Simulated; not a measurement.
# BeS: stress in a strained cell

Aim: deform BeS (equal xy, yz and zx engineering shear strains of +3 %) and compute stress, forces and field gradients with LAPW, PAW and all-electron datasets made for the crystal.

The COD entry's cell or inner coordinates are ideal or old and differ from later refinements, so a difference from it is no clean test against experiment.

Computed with an electronic-structure code (DFT PBE, scalar-relativistic, unless a step's input says otherwise).

## 1. The starting structure

The structure is cubic, space group F-43m (No. 216). The conventional cell has a = 4.850 Å, b = 4.850 Å, c = 4.850 Å, α = 90.00°, β = 90.00°, γ = 90.00°. Be (site symmetry -43m) is surrounded by 4 S at 2.10 Å. Around S (site symmetry -43m) lie 4 Be at 2.10 Å.

Coordinates:

```
CELL_PARAMETERS angstrom
0.00000 2.42500 2.42500
2.42500 0.00000 2.42500
2.42500 2.42500 0.00000
ATOMIC_POSITIONS crystal
Be 0.00000 0.00000 0.00000
S 0.75000 0.75000 0.75000
```

Atoms are numbered in the order of the input: Be1, S2.

## 2. After the deformation

Space group F-43m before, R3m after.

## 3. All-electron LAPW

File input.yaml:

```yaml
crystal:
  lattice:
    - [0.07275, 2.461375, 2.461375]
    - [2.461375, 0.07275, 2.461375]
    - [2.461375, 2.461375, 0.07275]
  atoms:
    - { symbol: Be, position: [0.0, 0.0, 0.0] }
    - { symbol: S, position: [0.75, 0.75, 0.75] }
kpoints:
  mp_grid: { grid: [9, 9, 9] }
scf:
  occupations: { method: fermi_dirac, width: 0.02 }
hamiltonian:
  xc: pbe
  pseudopotentials: { kind: all_electron, lapw: { basis_error: 0.00025 } }
output:
  forces: true
  stress: true
  eigenvalues: true
```

The program printed (excerpt; [...] marks lines left out):

```text
LAPW: plane waves up to 8.524 Å⁻¹, error target 2.5e-4 eV per atom; small_component_spin mean_spin; Be in spheres of 0.956 Å, 4 of its electrons in bands, Dirac shells []; S in spheres of 1.124 Å, 14 of its electrons in bands, Dirac shells []
[...]
Pseudopotentials: kind: all_electron
Pseudopotential: Be, LAPW, valence charge 4, Koelling and Harmon's equation, gaussian nucleus
Pseudopotential: S, LAPW, valence charge 14, Koelling and Harmon's equation, gaussian nucleus
Functional definition: PBE
[...]
Crystal: 2 atoms, lattice volume = 28.502 Å³
Basis set: ecut = 276.85066542221705 eV, 295 PW (Γ), exchange–correlation at level 2
Bands: 13, of which v1, the nominal top of the filled ones, is band 9 counted from 1 (8 counted from 0)
Symmetry: 6 space group operations
Space group: R3m (ITA 160), of the structure as read, at distance tolerance 3.1e-5 Å
k-points: 85 of 729 (time reversal used)
[...]
SCF iter   1: F=—  HF=-11266.854053 eV  |F-HF|=—  |Δ(HF+E_count)|=         —  Δρ=4.26e-2  dr2=5.88e-1  ethr=3.26e-3  ⟨swp⟩=2.0  Hψ=8320  notcnv=0
[...]
the basis was enlarged: its passes take 352.7 KiB over the memory plan, 1 of 1 planned eigensolver slots
[...]
SCF iter   7: F=-11266.702013 eV  HF=-11266.702013 eV  |F-HF|=3.04e-9  |Δ(HF+E_count)|=   9.07e-8  Δρ=3.36e-6  dr2=2.80e-9  ethr=5.22e-10  ⟨swp⟩=3.0  Hψ=3204  notcnv=0
[...]
SCF converged after 7 iterations
Free energy (F): -11266.702013 eV
[...]
E sigma→0 (E₀):  -11266.702013 eV
Fermi energy:    7.695600 eV
[...]
--- Forces (eV/Å), atoms counted from 1 ---
  atom   1  Be    -0.10393845    -0.10393845    -0.10393845
  atom   2  S      0.10394326     0.10394326     0.10394326
[...]
--- Stress (GPa, compression-positive) ---
        1.849131      -2.783899      -2.783899
       -2.783899       1.849131      -2.783899
       -2.783899      -2.783899       1.849131
  P = ⅓ Tr σ = 1.8491 GPa (18.491 kbar)
--- Band table (eV; the first three rows and the last of 85) ---
  k-point 0: bands = ["-198.1691", "-142.9378", "-142.9300", "-142.9300", "-92.9718", "-7.6198", "5.9395", "6.1482", "6.1482", "11.0555", "11.9501", "11.9501", "12.2477"]
[...]
```

Wall time 12 s (1 thread, shared host).

In short: pressure 1.85 GPa; gap on the k mesh 3.12 eV (an odd mesh misses the zone boundary); largest force 0.180 eV/Å.

## 4. Frozen-core PAW

Edit input.yaml of step 3 so:

```diff
@@ -14,3 +14,3 @@
   xc: pbe
-  pseudopotentials: { kind: all_electron, lapw: { basis_error: 0.00025 } }
+  pseudopotentials: { kind: paw }
 output:
@@ -19 +19,2 @@
   eigenvalues: true
+  efg: { contact_densities: true }
```

The program printed (excerpt; [...] marks lines left out):

```text
[...]
Pseudopotentials: kind: paw
Pseudopotential: Be, paw, valence charge 2, recommended cutoff 420 eV (normal)
Pseudopotential: S, paw, valence charge 6, recommended cutoff 420 eV (normal)
[... 1 set-up line as earlier in the session ...]
[...]
Crystal: 2 atoms, lattice volume = 28.502 Å³
Basis set: ecut = 420 eV, 549 PW (Γ), exchange–correlation on 48×48×48 points (8 copies of the dense FFT grid, shifted against one another)
Bands: 8, of which v1, the nominal top of the filled ones, is band 4 counted from 1 (3 counted from 0)
[... 2 set-up lines as earlier in the session ...]
k-points: 85 of 729 (time reversal used)
[...]
SCF iter   1: F=—  HF=-996.941129 eV  |F-HF|=—  |Δ(HF+E_count)|=         —  Δρ=8.21e-4  dr2=1.88e-4  ethr=1.77e-3  ⟨swp⟩=5.3  Hψ=5622  notcnv=0
[...]
E sigma→0 (E₀):  -996.940697 eV
Fermi energy:    6.963633 eV
[...]
--- Forces (eV/Å), atoms counted from 1 ---
  atom   1  Be    -0.10434155    -0.10434155    -0.10434155
  atom   2  S      0.10434405     0.10434405     0.10434405
[...]
--- Stress (GPa, compression-positive) ---
        1.873830      -2.788811      -2.788811
       -2.788811       1.873830      -2.788811
       -2.788811      -2.788811       1.873830
  P = ⅓ Tr σ = 1.8738 GPa (18.738 kbar)
--- PAW observables at the nuclei: V_zz in 10²¹ V/m², potentials from the cell's mean, atoms counted from 1 ---
  atom   1  Be V_zz =    +0.115537   η = 0.0000   by run symmetry: allowed
            electrostatic potential = -240.938501 V   contact ρ = 238.527101 e/Å³
  atom   2  S  V_zz =    +1.184353   η = 0.0000   by run symmetry: allowed
            electrostatic potential = -1632.342783 V   contact ρ = 19762.520315 e/Å³
--- Band table (eV; the first three rows and the last of 85) ---
  k-point 0: bands = ["-8.3527", "5.2077", "5.4169", "5.4169", "10.3225", "11.2169", "11.2169", "11.5160"]
[...]
```

It took 2.5 s on 1 thread, shared host.

Read from it: pressure 1.87 GPa; gap on the k mesh 3.12 eV (an odd mesh misses the zone boundary); largest force 0.181 eV/Å; Vzz Be1 0.12 (η = 0.00), S2 1.18 (η = 0.00) (10²¹ V/m²).

## 5. Datasets made for this crystal

Edit input.yaml of step 4 so:

```diff
@@ -14,3 +14,3 @@
   xc: pbe
-  pseudopotentials: { kind: paw }
+  pseudopotentials: { kind: all_electron, datasets: crystal }
 output:
```

The program printed (excerpt; [...] marks lines left out):

```text
[...]
[... 1 set-up line as earlier in the session ...]
Pseudopotential: Be, paw, valence charge 4, recommended cutoff 280 eV (normal), Koelling and Harmon's equation, gaussian nucleus
Pseudopotential: S, paw, valence charge 6, recommended cutoff 280 eV (normal), Koelling and Harmon's equation, gaussian nucleus
[... 1 set-up line as earlier in the session ...]
[...]
Crystal: 2 atoms, lattice volume = 28.502 Å³
Basis set: ecut = 280 eV, 307 PW (Γ), exchange–correlation on 40×40×40 points (8 copies of the dense FFT grid, shifted against one another)
Bands: 8, of which v1, the nominal top of the filled ones, is band 4 counted from 1 (3 counted from 0)
[... 2 set-up lines as earlier in the session ...]
k-points: 85 of 729 (time reversal used)
[...]
--- Forces (eV/Å), atoms counted from 1 ---
  atom   1  Be    -0.10391989    -0.10391989    -0.10391989
  atom   2  S      0.10397160     0.10397160     0.10397160
[...]
--- Stress (GPa, compression-positive) ---
        1.848141      -2.783630      -2.783630
       -2.783630       1.848141      -2.783630
       -2.783630      -2.783630       1.848141
  P = ⅓ Tr σ = 1.8481 GPa (18.481 kbar)
  It holds what live shells' own plane waves past their cutoff add
--- PAW observables at the nuclei: V_zz in 10²¹ V/m², potentials from the cell's mean, atoms counted from 1 ---
  atom   1  Be V_zz =    +0.118582   η = 0.0000   by run symmetry: allowed
            electrostatic potential = -241.019735 V   contact ρ = 238.556509 e/Å³
  atom   2  S  V_zz =    +1.183133   η = 0.0000   by run symmetry: allowed
            electrostatic potential = -1632.138498 V   contact ρ = 19780.605432 e/Å³
--- Band table (eV; the first three rows and the last of 85) ---
  k-point 0: bands = ["-7.6198", "5.9395", "6.1482", "6.1482", "11.0554", "11.9500"]
[...]
```

Run time: 7.5 s. Hardware: 1 thread, shared host.

This run gives: pressure 1.85 GPa; gap on the k mesh 3.12 eV (an odd mesh misses the zone boundary); largest force 0.180 eV/Å; Vzz Be1 0.12 (η = 0.00), S2 1.18 (η = 0.00) (10²¹ V/m²).

## 6. Side by side

Stress (GPa, compression positive):

```
          method    xx    yy    zz     yz     xz     xy
            LAPW  1.85  1.85  1.85  -2.78  -2.78  -2.78
             PAW  1.87  1.87  1.87  -2.79  -2.79  -2.79
crystal datasets  1.85  1.85  1.85  -2.78  -2.78  -2.78
```

Forces (eV/Å):

```
atom  LAPW x  LAPW y  LAPW z   PAW x   PAW y   PAW z  crystal datasets x  crystal datasets y  crystal datasets z
 Be1  -0.104  -0.104  -0.104  -0.104  -0.104  -0.104              -0.104              -0.104              -0.104
  S2   0.104   0.104   0.104   0.104   0.104   0.104               0.104               0.104               0.104
```

| method | pressure (GPa) | gap on the k mesh (eV) | largest force (eV/Å) | Vzz Be1 (10²¹ V/m²) | Vzz S2 (10²¹ V/m²) | SCF cycles, all passes | time |
| --- | --- | --- | --- | --- | --- | --- | --- |
| LAPW | 1.85 | 3.12 | 0.180 | – | – | 7 | 12 s |
| PAW | 1.87 | 3.12 | 0.181 | 0.12 | 1.18 | 6 | 2.5 s |
| crystal datasets | 1.85 | 3.12 | 0.180 | 0.12 | 1.18 | 8 | 7.5 s |

## 7. Summary of results

| quantity | value |
| --- | --- |
| pressure | LAPW 1.85, PAW 1.87, crystal datasets 1.85 GPa |
| largest shear or deviatoric stress (LAPW) | 2.78 GPa |

What this shows: The largest part of the stress beyond the pressure is 2.78 GPa in size; the atoms are carried along and not relaxed. No run of the undeformed cell stands beside it, so the pressure holds what the given cell had before the change. PAW: stress within 0.02 GPa of LAPW, forces within 1 meV/Å. Crystal datasets: stress within 0.01 GPa of LAPW, forces within 1 meV/Å.
